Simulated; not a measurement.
# HfO2: biaxial against axial strain, part 2 of 3

This session takes HfO2 and sets out to strain the cell in the xy plane and along z independently.

DFT PBE, scalar-relativistic, plane waves, PAW. Earlier steps stand in the parts before.

**13. At p = -0.050, q = 0.025**

File input.yaml:

```yaml
crystal:
  lattice:
    - [0.0, 2.429625, 2.6214375]
    - [2.429625, 0.0, 2.6214375]
    - [2.429625, 2.429625, 0.0]
  atoms:
    - { symbol: Hf, position: [0.0, 0.0, 0.0] }
    - { symbol: O, position: [0.25, 0.25, 0.25] }
    - { symbol: O, position: [0.75, 0.75, 0.75] }
basis:
  ecutwfc: 420
kpoints:
  mp_grid: { grid: [8, 8, 8] }
hamiltonian:
  xc: pbe
scf:
  occupations: { method: gaussian, width: 0.05 }
output:
  forces: true
  stress: true
  eigenvalues: true
```

On the command line:

```sh
$ dft run input.yaml --threads 1 --pin off --max-ram 2560MiB --backend cpu --events-out ev --progress --plain --runs-dir out
```

What it wrote (excerpt; [...] marks lines left out):

```text
[...]
SCF converged after 6 iterations
Free energy (F): -16861.104318 eV
[...]
E sigma→0 (E₀):  -16861.104318 eV
Fermi energy:    18.954557 eV
[...]
--- Forces (eV/Å), atoms counted from 1 ---
  atom   1  Hf    -0.00000000     0.00000000     0.00000000
  atom   2  O     -0.00000000     0.00000000     0.00000000
  atom   3  O     -0.00000000     0.00000000     0.00000000
[...]
--- Stress (GPa, compression-positive) ---
       31.941103       0.000000       0.000000
        0.000000      31.941103      -0.000000
        0.000000       0.000000      -5.782295
  P = ⅓ Tr σ = 19.3666 GPa (193.666 kbar)
--- Band table (eV; the first three rows and the last of 59) ---
  k-point 0: bands = ["-43.6774", "-12.2554", "-12.2554", "-12.2094", "-1.9639", "1.1874", "6.4530", "6.4530", "6.4620", "6.5340", "6.5373", "6.5373", "6.7693", "11.4392", "11.4392", "11.5062", "15.8737", "16.8796", "16.8796", "20.4225", "21.5527", "23.5901", "27.9655"]
[...]
```

Wall time 2.3 s (1 thread of Intel Xeon Platinum 8259CL at 2.50GHz (Skylake/Cascade Lake), shared host); peak memory 0.39 GiB.

**14. Point p = -0.025, q = -0.050**

input.yaml, as its differences from that of step 13:

```diff
@@ -2,5 +2,5 @@
   lattice:
-    - [0.0, 2.429625, 2.6214375]
-    - [2.429625, 0.0, 2.6214375]
-    - [2.429625, 2.429625, 0.0]
+    - [0.0, 2.4935625, 2.429625]
+    - [2.4935625, 0.0, 2.429625]
+    - [2.4935625, 2.4935625, 0.0]
   atoms:
```

On the command line:

```sh
$ dft run input.yaml --threads 1 --pin off --max-ram 2560MiB --backend cpu --events-out ev --progress --plain --runs-dir out
```

What it wrote (excerpt; [...] marks lines left out):

```text
[...]
SCF converged after 6 iterations
Free energy (F): -16861.160098 eV
[...]
E sigma→0 (E₀):  -16861.160098 eV
Fermi energy:    19.697635 eV
[...]
--- Forces (eV/Å), atoms counted from 1 ---
  atom   1  Hf    -0.00000000     0.00000000     0.00000000
  atom   2  O      0.00000000     0.00000000     0.00000000
  atom   3  O     -0.00000000     0.00000000     0.00000000
[...]
--- Stress (GPa, compression-positive) ---
       22.993919       0.000000       0.000000
        0.000000      22.993919       0.000000
        0.000000       0.000000      36.101033
  P = ⅓ Tr σ = 27.3630 GPa (273.630 kbar)
--- Band table (eV; the first three rows and the last of 59) ---
  k-point 0: bands = ["-43.0396", "-11.6267", "-11.6126", "-11.6126", "-1.6175", "1.5917", "7.1087", "7.1094", "7.1094", "7.1953", "7.1953", "7.1962", "7.4445", "11.7379", "11.7805", "11.7805", "16.8830", "16.8830", "17.2504", "21.5331", "21.8041", "24.0661", "29.0255"]
[...]
```

It took 2.2 s on 1 thread of Intel Xeon Platinum 8259CL at 2.50GHz (Skylake/Cascade Lake), shared host; peak memory 0.4 GiB.

**15. At p = -0.025, q = 0.000**

input.yaml, as its differences from that of step 14:

```diff
@@ -2,4 +2,4 @@
   lattice:
-    - [0.0, 2.4935625, 2.429625]
-    - [2.4935625, 0.0, 2.429625]
+    - [0.0, 2.4935625, 2.5575]
+    - [2.4935625, 0.0, 2.5575]
     - [2.4935625, 2.4935625, 0.0]
```

On the command line:

```sh
$ dft run input.yaml --threads 1 --pin off --max-ram 2560MiB --backend cpu --events-out ev --progress --plain --runs-dir out
```

What it wrote (excerpt; [...] marks lines left out):

```text
[...]
SCF converged after 6 iterations
Free energy (F): -16861.347201 eV
[...]
E sigma→0 (E₀):  -16861.347201 eV
Fermi energy:    18.486277 eV
[...]
--- Forces (eV/Å), atoms counted from 1 ---
  atom   1  Hf    -0.00000000     0.00000000     0.00000000
  atom   2  O      0.00000000     0.00000000     0.00000000
  atom   3  O      0.00000000     0.00000000     0.00000000
[...]
--- Stress (GPa, compression-positive) ---
       14.845049       0.000000       0.000000
        0.000000      14.845049       0.000000
        0.000000       0.000000       2.820654
  P = ⅓ Tr σ = 10.8369 GPa (108.369 kbar)
--- Band table (eV; the first three rows and the last of 59) ---
  k-point 0: bands = ["-44.3658", "-12.9220", "-12.9220", "-12.9051", "-2.3733", "0.5972", "5.7550", "5.7550", "5.7576", "5.8279", "5.8287", "5.8287", "6.0482", "11.0040", "11.0040", "11.0318", "15.7083", "16.0451", "16.0451", "20.3158", "20.6300", "22.5636", "27.2477"]
[...]
```

Run time: 2.4 s. Hardware: 1 thread of Intel Xeon Platinum 8259CL at 2.50GHz (Skylake/Cascade Lake), shared host; peak memory 0.4 GiB.

**16. Point p = -0.025, q = 0.050**

input.yaml, as its differences from that of step 15:

```diff
@@ -2,4 +2,4 @@
   lattice:
-    - [0.0, 2.4935625, 2.5575]
-    - [2.4935625, 0.0, 2.5575]
+    - [0.0, 2.4935625, 2.685375]
+    - [2.4935625, 0.0, 2.685375]
     - [2.4935625, 2.4935625, 0.0]
```

On the command line:

```sh
$ dft run input.yaml --threads 1 --pin off --max-ram 2560MiB --backend cpu --events-out ev --progress --plain --runs-dir out
```

What it wrote (excerpt; [...] marks lines left out):

```text
[...]
SCF converged after 6 iterations
Free energy (F): -16861.236600 eV
[...]
E sigma→0 (E₀):  -16861.236600 eV
Fermi energy:    17.318105 eV
[...]
--- Forces (eV/Å), atoms counted from 1 ---
  atom   1  Hf    -0.00000000     0.00000000    -0.00000000
  atom   2  O      0.00000000    -0.00000000     0.00000000
  atom   3  O     -0.00000000    -0.00000000     0.00000000
[...]
--- Stress (GPa, compression-positive) ---
        9.348405       0.000000       0.000000
        0.000000       9.348405       0.000000
        0.000000       0.000000     -24.236158
  P = ⅓ Tr σ = -1.8464 GPa (-18.464 kbar)
--- Band table (eV; the first three rows and the last of 59) ---
  k-point 0: bands = ["-45.5989", "-14.1416", "-14.1416", "-14.0841", "-3.0434", "-0.2474", "4.4938", "4.4938", "4.5068", "4.5595", "4.5625", "4.5625", "4.7554", "10.3584", "10.3584", "10.4050", "14.3840", "15.3146", "15.3146", "18.7578", "19.7533", "21.4059", "25.4731"]
[...]
```

Wall time 2.5 s (1 thread of Intel Xeon Platinum 8259CL at 2.50GHz (Skylake/Cascade Lake), shared host); peak memory 0.39 GiB.

**17. Point p = 0.000, q = -0.025**

input.yaml, as its differences from that of step 16:

```diff
@@ -2,5 +2,5 @@
   lattice:
-    - [0.0, 2.4935625, 2.685375]
-    - [2.4935625, 0.0, 2.685375]
-    - [2.4935625, 2.4935625, 0.0]
+    - [0.0, 2.5575, 2.4935625]
+    - [2.5575, 0.0, 2.4935625]
+    - [2.5575, 2.5575, 0.0]
   atoms:
```

On the command line:

```sh
$ dft run input.yaml --threads 1 --pin off --max-ram 2560MiB --backend cpu --events-out ev --progress --plain --runs-dir out
```

What it wrote (excerpt; [...] marks lines left out):

```text
Warning: RAYON_NUM_THREADS=1 ignored (pool sized by the plan → 1); use --threads N
[...]
[... 4 set-up lines as earlier in the session ...]
[...]
Crystal: 3 atoms, lattice volume = 32.620 Å³
[...]
Fermi energy:    18.000606 eV
[...]
--- Forces (eV/Å), atoms counted from 1 ---
  atom   1  Hf    -0.00000000    -0.00000000    -0.00000000
  atom   2  O     -0.00000000     0.00000000     0.00000000
  atom   3  O      0.00000000     0.00000000     0.00000000
[...]
--- Stress (GPa, compression-positive) ---
       -0.010189       0.000000       0.000000
        0.000000      -0.010189       0.000000
        0.000000       0.000000      11.582334
  P = ⅓ Tr σ = 3.8540 GPa (38.540 kbar)
--- Band table (eV; the first three rows and the last of 59) ---
[... band rows left out ...]
[...]
```

Run time: 2.4 s. Hardware: 1 thread of Intel Xeon Platinum 8259CL at 2.50GHz (Skylake/Cascade Lake), shared host; peak memory 0.39 GiB.

**18. p = 0.000, q = 0.025**

input.yaml, as its differences from that of step 17:

```diff
@@ -2,4 +2,4 @@
   lattice:
-    - [0.0, 2.5575, 2.4935625]
-    - [2.5575, 0.0, 2.4935625]
+    - [0.0, 2.5575, 2.6214375]
+    - [2.5575, 0.0, 2.6214375]
     - [2.5575, 2.5575, 0.0]
```

On the command line:

```sh
$ dft run input.yaml --threads 1 --pin off --max-ram 2560MiB --backend cpu --events-out ev --progress --plain --runs-dir out
```

What it wrote (excerpt; [...] marks lines left out):

```text
Warning: RAYON_NUM_THREADS=1 ignored (pool sized by the plan → 1); use --threads N
[...]
[... 4 set-up lines as earlier in the session ...]
[...]
Crystal: 3 atoms, lattice volume = 34.293 Å³
[...]
Fermi energy:    16.889041 eV
[...]
--- Forces (eV/Å), atoms counted from 1 ---
  atom   1  Hf    -0.00000000     0.00000000    -0.00000000
  atom   2  O      0.00000000     0.00000000     0.00000000
  atom   3  O      0.00000000     0.00000000     0.00000000
[...]
--- Stress (GPa, compression-positive) ---
       -4.390072       0.000000       0.000000
        0.000000      -4.390072      -0.000000
        0.000000       0.000000     -15.084309
  P = ⅓ Tr σ = -7.9548 GPa (-79.548 kbar)
--- Band table (eV; the first three rows and the last of 59) ---
[... band rows left out ...]
[...]
```

Wall time 2.8 s (1 thread of Intel Xeon Platinum 8259CL at 2.50GHz (Skylake/Cascade Lake), shared host); peak memory 0.38 GiB.

**19. Point p = 0.025, q = -0.050**

input.yaml, as its differences from that of step 18:

```diff
@@ -2,5 +2,5 @@
   lattice:
-    - [0.0, 2.5575, 2.6214375]
-    - [2.5575, 0.0, 2.6214375]
-    - [2.5575, 2.5575, 0.0]
+    - [0.0, 2.6214375, 2.429625]
+    - [2.6214375, 0.0, 2.429625]
+    - [2.6214375, 2.6214375, 0.0]
   atoms:
```

On the command line:

```sh
$ dft run input.yaml --threads 1 --pin off --max-ram 2560MiB --backend cpu --events-out ev --progress --plain --runs-dir out
```

What it wrote (excerpt; [...] marks lines left out):

```text
[...]
SCF converged after 6 iterations
Free energy (F): -16861.230244 eV
[...]
E sigma→0 (E₀):  -16861.230244 eV
Fermi energy:    17.584339 eV
[...]
--- Forces (eV/Å), atoms counted from 1 ---
  atom   1  Hf     0.00000000     0.00000000     0.00000000
  atom   2  O      0.00000000     0.00000000     0.00000000
  atom   3  O     -0.00000000     0.00000000     0.00000000
[...]
--- Stress (GPa, compression-positive) ---
      -13.010365       0.000000       0.000000
        0.000000     -13.010365       0.000000
        0.000000       0.000000      20.788542
  P = ⅓ Tr σ = -1.7441 GPa (-17.441 kbar)
--- Band table (eV; the first three rows and the last of 59) ---
  k-point 0: bands = ["-45.5955", "-14.1567", "-14.1005", "-14.1005", "-3.0442", "-0.2417", "4.4977", "4.5034", "4.5034", "4.5642", "4.5642", "4.5647", "4.7587", "10.2968", "10.4175", "10.4175", "14.6646", "14.6646", "15.6897", "19.0002", "19.4224", "21.4845", "25.5927"]
[...]
```

Wall time 6.5 s (1 thread of Intel Xeon Platinum 8259CL at 2.50GHz (Skylake/Cascade Lake), shared host); peak memory 0.39 GiB.

**20. p = 0.025, q = 0.000**

input.yaml, as its differences from that of step 19:

```diff
@@ -2,4 +2,4 @@
   lattice:
-    - [0.0, 2.6214375, 2.429625]
-    - [2.6214375, 0.0, 2.429625]
+    - [0.0, 2.6214375, 2.5575]
+    - [2.6214375, 0.0, 2.5575]
     - [2.6214375, 2.6214375, 0.0]
```

On the command line:

```sh
$ dft run input.yaml --threads 1 --pin off --max-ram 2560MiB --backend cpu --events-out ev --progress --plain --runs-dir out
```

What it wrote (excerpt; [...] marks lines left out):

```text
[...]
SCF converged after 7 iterations
Free energy (F): -16861.305146 eV
[...]
E sigma→0 (E₀):  -16861.305146 eV
Fermi energy:    16.437316 eV
[...]
--- Forces (eV/Å), atoms counted from 1 ---
  atom   1  Hf    -0.00000000     0.00000000     0.00000000
  atom   2  O     -0.00000000     0.00000000     0.00000000
  atom   3  O     -0.00000000     0.00000000     0.00000000
[...]
--- Stress (GPa, compression-positive) ---
      -16.331513       0.000000       0.000000
        0.000000     -16.331513       0.000000
        0.000000       0.000000      -6.050460
  P = ⅓ Tr σ = -12.9045 GPa (-129.045 kbar)
--- Band table (eV; the first three rows and the last of 59) ---
  k-point 0: bands = ["-46.8316", "-15.3450", "-15.3246", "-15.3246", "-3.7417", "-1.2146", "3.2449", "3.2482", "3.2482", "3.2997", "3.2997", "3.2999", "3.4733", "9.6192", "9.6447", "9.6447", "13.8841", "13.8841", "14.1951", "18.1548", "18.3427", "19.7993", "24.0687"]
[...]
```

It took 2.8 s on 1 thread of Intel Xeon Platinum 8259CL at 2.50GHz (Skylake/Cascade Lake), shared host; peak memory 0.4 GiB.

**21. Point p = 0.025, q = 0.050**

input.yaml, as its differences from that of step 20:

```diff
@@ -2,4 +2,4 @@
   lattice:
-    - [0.0, 2.6214375, 2.5575]
-    - [2.6214375, 0.0, 2.5575]
+    - [0.0, 2.6214375, 2.685375]
+    - [2.6214375, 0.0, 2.685375]
     - [2.6214375, 2.6214375, 0.0]
```

On the command line:

```sh
$ dft run input.yaml --threads 1 --pin off --max-ram 2560MiB --backend cpu --events-out ev --progress --plain --runs-dir out
```

What it wrote (excerpt; [...] marks lines left out):

```text
[...]
SCF converged after 6 iterations
Free energy (F): -16861.116811 eV
[...]
E sigma→0 (E₀):  -16861.116811 eV
Fermi energy:    15.419384 eV
[...]
--- Forces (eV/Å), atoms counted from 1 ---
  atom   1  Hf     0.00000000     0.00000000     0.00000000
  atom   2  O     -0.00000000    -0.00000000     0.00000000
  atom   3  O     -0.00000000     0.00000000     0.00000000
[...]
--- Stress (GPa, compression-positive) ---
      -18.025230       0.000000       0.000000
        0.000000     -18.025230      -0.000000
        0.000000       0.000000     -27.523205
  P = ⅓ Tr σ = -21.1912 GPa (-211.912 kbar)
--- Band table (eV; the first three rows and the last of 59) ---
  k-point 0: bands = ["-47.9757", "-16.4601", "-16.4601", "-16.4383", "-4.3643", "-2.0416", "2.0847", "2.0847", "2.0892", "2.1316", "2.1321", "2.1321", "2.2872", "9.0003", "9.0003", "9.0149", "12.9139", "13.1989", "13.1989", "17.1019", "17.3394", "18.5165", "22.5896"]
[...]
```

Wall time 2.8 s (1 thread of Intel Xeon Platinum 8259CL at 2.50GHz (Skylake/Cascade Lake), shared host); peak memory 0.37 GiB.

**22. p = 0.050, q = -0.025**

input.yaml, as its differences from that of step 21:

```diff
@@ -2,5 +2,5 @@
   lattice:
-    - [0.0, 2.6214375, 2.685375]
-    - [2.6214375, 0.0, 2.685375]
-    - [2.6214375, 2.6214375, 0.0]
+    - [0.0, 2.685375, 2.4935625]
+    - [2.685375, 0.0, 2.4935625]
+    - [2.685375, 2.685375, 0.0]
   atoms:
```

On the command line:

```sh
$ dft run input.yaml --threads 1 --pin off --max-ram 2560MiB --backend cpu --events-out ev --progress --plain --runs-dir out
```

What it wrote (excerpt; [...] marks lines left out):

```text
Warning: RAYON_NUM_THREADS=1 ignored (pool sized by the plan → 1); use --threads N
[...]
[... 4 set-up lines as earlier in the session ...]
[...]
Crystal: 3 atoms, lattice volume = 35.963 Å³
[...]
Fermi energy:    16.065158 eV
[...]
--- Forces (eV/Å), atoms counted from 1 ---
  atom   1  Hf     0.00000000     0.00000000    -0.00000000
  atom   2  O      0.00000000     0.00000000     0.00000000
  atom   3  O      0.00000000     0.00000000     0.00000000
[...]
--- Stress (GPa, compression-positive) ---
      -26.750498       0.000000       0.000000
        0.000000     -26.750498       0.000000
        0.000000       0.000000       3.081237
  P = ⅓ Tr σ = -16.8066 GPa (-168.066 kbar)
--- Band table (eV; the first three rows and the last of 59) ---
[... band rows left out ...]
[...]
```

It took 2.9 s on 1 thread of Intel Xeon Platinum 8259CL at 2.50GHz (Skylake/Cascade Lake), shared host; peak memory 0.39 GiB.

**23. p = 0.050, q = 0.025**

input.yaml, as its differences from that of step 22:

```diff
@@ -2,4 +2,4 @@
   lattice:
-    - [0.0, 2.685375, 2.4935625]
-    - [2.685375, 0.0, 2.4935625]
+    - [0.0, 2.685375, 2.6214375]
+    - [2.685375, 0.0, 2.6214375]
     - [2.685375, 2.685375, 0.0]
```

On the command line:

```sh
$ dft run input.yaml --threads 1 --pin off --max-ram 2560MiB --backend cpu --events-out ev --progress --plain --runs-dir out
```

What it wrote (excerpt; [...] marks lines left out):

```text
[...]
SCF converged after 6 iterations
Free energy (F): -16860.988156 eV
[...]
E sigma→0 (E₀):  -16860.988156 eV
Fermi energy:    14.996241 eV
[...]
--- Forces (eV/Å), atoms counted from 1 ---
  atom   1  Hf    -0.00000000     0.00000000     0.00000000
  atom   2  O     -0.00000000     0.00000000     0.00000000
  atom   3  O     -0.00000000     0.00000000     0.00000000
[...]
--- Stress (GPa, compression-positive) ---
      -27.646350       0.000000       0.000000
        0.000000     -27.646350       0.000000
        0.000000       0.000000     -18.537973
  P = ⅓ Tr σ = -24.6102 GPa (-246.102 kbar)
--- Band table (eV; the first three rows and the last of 59) ---
  k-point 0: bands = ["-48.5270", "-17.0081", "-16.9862", "-16.9862", "-4.6620", "-2.4366", "1.5249", "1.5285", "1.5285", "1.5700", "1.5701", "1.5701", "1.7173", "8.6904", "8.7099", "8.7099", "12.5873", "12.5873", "12.8729", "16.6451", "16.7974", "17.9075", "21.9100"]
[...]
```

It took 2.7 s on 1 thread of Intel Xeon Platinum 8259CL at 2.50GHz (Skylake/Cascade Lake), shared host; peak memory 0.41 GiB.

(Part 2 of 3 ends here.)
